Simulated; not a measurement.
# BeBH (triplet): from Hartree-Fock to the top rungs at scale of all distances = 1.490, cc-pVDZ, part 2 of 2

Gaussian basis; cc-pVDZ, core rule «outside noble gas», up to 2 orbitals frozen. Earlier steps stand in the parts before.

## Step 12: CASSCF and MRCISD+Q(relaxed), 6 electrons in 9 orbitals

Contents of in.yaml:

```yaml
crystal:
  periodic: [false, false, false]
  atoms:
    - {symbol: B, position_ang: [0.000000, 0.000000, 0.309631]}
    - {symbol: Be, position_ang: [0.000000, 0.000000, -2.391460]}
    - {symbol: H, position_ang: [0.000000, 0.000000, 2.081829]}
basis:
  gaussian: {orbitals: cc-pVDZ}
magnetization: {spin_polarized: false, initial_magnetization: 2}
correlation: {method: fic_mrcisd_q_relaxed, electrons: outside_noble_gas, active_space: {window: {electrons: 6, orbitals: 9}, shells: [{species: B, l: s, shell: 2}, {species: B, l: p, shell: 2}, {species: Be, l: s, shell: 2}, {species: Be, l: p, shell: 2}, {species: H, l: s, shell: 1}]}}
```

Started as:

```bash
dft run in.yaml --threads 1 --pin off --events-out ev --progress --plain --max-ram 2393MiB
```

Output, shortened:

```text
Functional definition: HF
  name "HF"
  cite "Fock, Z. Phys. 61, 126 (1930) doi:10.1007/BF01340294"
  parent pbe
[...]
577 factors; integrals over basis functions are off by at most 2.0e-7 eV
[...]
mean field -1077.99967998 eV, -39.6157575447 hartree, gradient 5.9e-6 eV, S^2 2.000000; 12 other end points of the search recorded, 0 dependent functions left out
reference -1077.99967998 eV, -39.6157575447 hartree; 6, 4 occupied and 27, 29 virtual orbitals, 577 factors
state -1080.52885924 eV, -39.7087031682 hartree
contracted CI cycle   1: correlation 0.00000000 eV, 0.0000000000 hartree, residual 6.93e0 eV
contracted CI cycle   2: correlation -1.10392574 eV, -0.0405685226 hartree, residual 1.60e0 eV
contracted CI cycle   3: correlation -1.16459076 eV, -0.0427979211 hartree, residual 5.78e-1 eV
contracted CI cycle   4: correlation -1.17285563 eV, -0.0431016494 hartree, residual 2.29e-1 eV
[...]
contracted CI cycle   7: correlation -1.17507028 eV, -0.0431830363 hartree, residual 4.09e-2 eV
contracted CI cycle   8: correlation -1.17511779 eV, -0.0431847823 hartree, residual 2.10e-2 eV
contracted CI cycle   9: correlation -1.17513045 eV, -0.0431852474 hartree, residual 1.01e-2 eV
contracted CI cycle  10: correlation -1.17513318 eV, -0.0431853477 hartree, residual 6.18e-3 eV
contracted CI cycle  11: correlation -1.17513419 eV, -0.0431853850 hartree, residual 4.08e-3 eV
contracted CI cycle  12: correlation -1.17513476 eV, -0.0431854061 hartree, residual 3.06e-3 eV
contracted CI cycle  13: correlation -1.17513511 eV, -0.0431854188 hartree, residual 2.26e-3 eV
contracted CI cycle  14: correlation -1.17513530 eV, -0.0431854256 hartree, residual 1.53e-3 eV
contracted CI cycle  15: correlation -1.17513537 eV, -0.0431854282 hartree, residual 8.83e-4 eV
state -1080.52885924 eV, -39.7087031682 hartree; corrected -1081.74327197 eV, -39.7533320131 hartree
Total energy: -1081.74327197 eV, -39.7533320131 hartree
Checks for a lower state left out: starts, orbital_swaps
```

It took 5.5 s on 1 thread of Arm Neoverse V1, shared host; peak memory 0.33 GiB.

From the report: 1,760 determinants; active occupations 1.91, 1.82, 1.00, 0.97, 0.11, 0.07, 0.05, 0.04, 0.03.

## Step 13: CASSCF and NEVPT2, 6 electrons in 9 orbitals

Contents of in.yaml:

```yaml
crystal:
  periodic: [false, false, false]
  atoms:
    - {symbol: B, position_ang: [0.000000, 0.000000, 0.309631]}
    - {symbol: Be, position_ang: [0.000000, 0.000000, -2.391460]}
    - {symbol: H, position_ang: [0.000000, 0.000000, 2.081829]}
basis:
  gaussian: {orbitals: cc-pVDZ}
magnetization: {spin_polarized: false, initial_magnetization: 2}
correlation: {method: sc_nevpt2, electrons: outside_noble_gas, active_space: {window: {electrons: 6, orbitals: 9}, shells: [{species: B, l: s, shell: 2}, {species: B, l: p, shell: 2}, {species: Be, l: s, shell: 2}, {species: Be, l: p, shell: 2}, {species: H, l: s, shell: 1}]}}
```

Same command.

Output, shortened:

```text
Functional definition: HF
  name "HF"
  cite "Fock, Z. Phys. 61, 126 (1930) doi:10.1007/BF01340294"
  parent pbe
[...]
577 factors; integrals over basis functions are off by at most 2.0e-7 eV
[...]
mean field -1077.99967998 eV, -39.6157575447 hartree, gradient 5.9e-6 eV, S^2 2.000000; 12 other end points of the search recorded, 0 dependent functions left out
reference -1077.99967998 eV, -39.6157575447 hartree; 6, 4 occupied and 27, 29 virtual orbitals, 577 factors
state -1080.52885924 eV, -39.7087031682 hartree
state -1080.52885924 eV, -39.7087031682 hartree; corrected -1081.40286505 eV, -39.7408222895 hartree
Total energy: -1081.40286505 eV, -39.7408222895 hartree
Checks for a lower state left out: starts, orbital_swaps
```

Run time: 3 s. Hardware: 1 thread of Arm Neoverse V1, shared host.

From the report: 1,760 determinants; active occupations 1.91, 1.82, 1.00, 0.97, 0.11, 0.07, 0.05, 0.04, 0.03.

## Step 14: Full CI

Contents of in.yaml:

```yaml
crystal:
  periodic: [false, false, false]
  atoms:
    - {symbol: B, position_ang: [0.000000, 0.000000, 0.309631]}
    - {symbol: Be, position_ang: [0.000000, 0.000000, -2.391460]}
    - {symbol: H, position_ang: [0.000000, 0.000000, 2.081829]}
basis:
  gaussian: {orbitals: cc-pVDZ}
magnetization: {spin_polarized: false, initial_magnetization: 2}
correlation: {method: fci, electrons: outside_noble_gas}
```

Launched as before.

Output, shortened:

```text
Functional definition: HF
  name "HF"
  cite "Fock, Z. Phys. 61, 126 (1930) doi:10.1007/BF01340294"
  parent pbe
[...]
577 factors; integrals over basis functions are off by at most 2.0e-7 eV
[...]
mean field -1077.99967998 eV, -39.6157575447 hartree, gradient 5.9e-6 eV, S^2 2.000000; 12 other end points of the search recorded, 0 dependent functions left out
[...]
determinant -1077.99967998 eV, -39.6157575447 hartree, with singles and doubles -1081.45326733 eV, -39.7426745389 hartree
determinant -1077.93306525 eV, -39.6133094987 hartree, with singles and doubles -1081.51411231 eV, -39.7449105508 hartree
determinant -1074.59441654 eV, -39.4906164215 hartree, with singles and doubles -1078.48901482 eV, -39.6337402687 hartree
determinant -1077.99967998 eV, -39.6157575447 hartree, with singles and doubles -1081.46776050 eV, -39.7432071533 hartree
determinant -1077.93306525 eV, -39.6133094987 hartree, with singles and doubles -1081.51755181 eV, -39.7450369500 hartree
2 core orbitals not correlated: weight in the atoms' cores, before any rotation towards them, 1.000 or more for the frozen orbitals, at most 0.000 for the correlated occupied ones
reference -1077.99967998 eV, -39.6157575447 hartree; 4, 2 occupied and 27, 29 virtual orbitals, 577 factors
state -1081.72826782 eV, -39.7527806207 hartree
2 core orbitals not correlated: weight in the atoms' cores, before any rotation towards them, 1.000 or more for the frozen orbitals, at most 0.000 for the correlated occupied ones
state -1081.72844493 eV, -39.7527871292 hartree
Total energy: -1081.72844493 eV, -39.7527871292 hartree
```

It took 2.2 min on 1 thread of Arm Neoverse V1, shared host; peak memory 0.7 GiB.

From the report: 5,050,836 determinants, symmetry B1.

## Step 15: Natural occupations

Natural occupations of the FCI state about the gap (report; correlated orbitals 1 to 10): 1.902, 1.822, 0.996, 0.957, 0.101, 0.066, 0.044, 0.039, 0.028, 0.007. The count of effectively unpaired electrons, Σ n²(2 − n)², is 2.21; a single determinant of this spin has 2.

## Step 16: All levels against the top one

The yardstick is full CI for this spin, exact in this basis with these frozen cores. Rows without a time are mean-field rows or come out of runs for another level: lower rungs of the coupled-cluster runs, CASSCF and MRCISD of the multireference runs, or the Hartree-Fock search.

Differences are taken before rounding.

| method | energy from the lowest ROHF (kcal/mol) | from FCI (kcal/mol) | time |
| --- | --- | --- | --- |
| ROHF | 0.00 | +85.99 |  |
| UHF | -13.36 | +72.63 |  |
| RMP2 | -55.74 | +30.25 |  |
| UMP2 | -55.05 | +30.94 |  |
| CISD | -75.36 | +10.63 | 1 s |
| RCCSD | -81.12 | +4.86 |  |
| UCCSD | -81.48 | +4.51 |  |
| RCCSD(T) | -84.23 | +1.76 | 2.5 s |
| UCCSD(T) | -84.04 | +1.94 | 1.2 s |
| BCCD(T) | -84.07 | +1.92 | 2.9 s |
| RCCSDT | -85.77 | +0.22 |  |
| UCCSDT | -85.72 | +0.26 |  |
| RCCSDT(Q) | -85.97 | +0.01 | 7.5 s |
| UCCSDT(Q) | -85.95 | +0.04 | 5.5 s |
| CASSCF pair | -19.15 | +66.84 |  |
| NEVPT2 pair | -61.44 | +24.55 | 1.1 s |
| CASSCF valence | -58.32 | +27.66 |  |
| NEVPT2 valence | -78.48 | +7.51 | 3 s |
| MRCISD valence | -84.83 | +1.15 |  |
| MRCISD+Q valence | -85.68 | +0.31 | 4.4 s |
| MRCISD+Q(relaxed) valence | -86.33 | -0.34 | 5.5 s |
| FCI | -85.99 | 0 | 2.2 min |

Among the levels timed on like hardware and quicker than the yardstick, those that no quicker one beats, quickest first: CISD (1 s, +10.63 kcal/mol); UCCSD(T) (1.2 s, +1.94 kcal/mol); RCCSD(T) (2.5 s, +1.76 kcal/mol); MRCISD+Q valence (4.4 s, +0.31 kcal/mol); UCCSDT(Q) (5.5 s, +0.04 kcal/mol); RCCSDT(Q) (7.5 s, +0.01 kcal/mol).

Not comparable, so not listed: CASSCF and MRCISD+Q, 4 electrons in 4 orbitals (they don't share determinant, frozen orbitals or solution with the rows shown, or repeat one).

The ROHF row is the lowest such solution found; the determinant under the restricted MP2 and coupled-cluster rows lies 0.07 eV higher.

## Step 17: What came out

What follows sums up all 2 parts.

```
                         quantity                                                                              value
          FCI from the ROHF energy                                                                         -3.7288 eV
                    RMP2 from FCI                                                                    +30.25 kcal/mol
                    UMP2 from FCI                                                                    +30.94 kcal/mol
                   RCCSD from FCI                                                                     +4.86 kcal/mol
                RCCSD(T) from FCI                                                                     +1.76 kcal/mol
                UCCSD(T) from FCI                                                                     +1.94 kcal/mol
               RCCSDT(Q) from FCI                                                                     +0.01 kcal/mol
               UCCSDT(Q) from FCI                                                                     +0.04 kcal/mol
             NEVPT2 pair from FCI                                                                    +24.55 kcal/mol
          NEVPT2 valence from FCI                                                                     +7.51 kcal/mol
        MRCISD+Q valence from FCI                                                                     +0.31 kcal/mol
levels within 1 kcal/mol (43 meV)  RCCSDT, UCCSDT, RCCSDT(Q), UCCSDT(Q), MRCISD+Q valence, MRCISD+Q(relaxed) valence
                    T1 diagnostic                                                                              0.077
   effectively unpaired electrons                                                                               2.21
```

In words: RCCSD(T) lands +1.76 kcal/mol from the yardstick (2.0 % of the correlation energy). MRCISD+Q(relaxed) valence falls below full CI: the +Q correction isn't variational, and the cores differ from full CI's. The occupations show static correlation (2.21 effectively unpaired electrons where one determinant has 2). Of the multireference levels listed MRCISD+Q valence comes nearest in total energy (+0.31 kcal/mol), which doesn't show that its space is the better one. Coupled cluster took another determinant than the lowest Hartree-Fock one. These misses are within one basis, not against nature; the frozen cores of restricted and unrestricted runs differ, which can shift their rows.

Levels on UHF freeze UHF's core orbitals, full CI those of ROHF, so the U rows can settle a little off it for that reason alone.

With open shells the CI space here admits some higher excitations, so it is larger than plain CISD.

RCCSDT(Q) reaches 0.01 kcal/mol from the reference in 7.5 s, where FCI took 2.2 min; the quickest level in the cost chart, CISD, takes 1 s and misses by 10.63 kcal/mol.
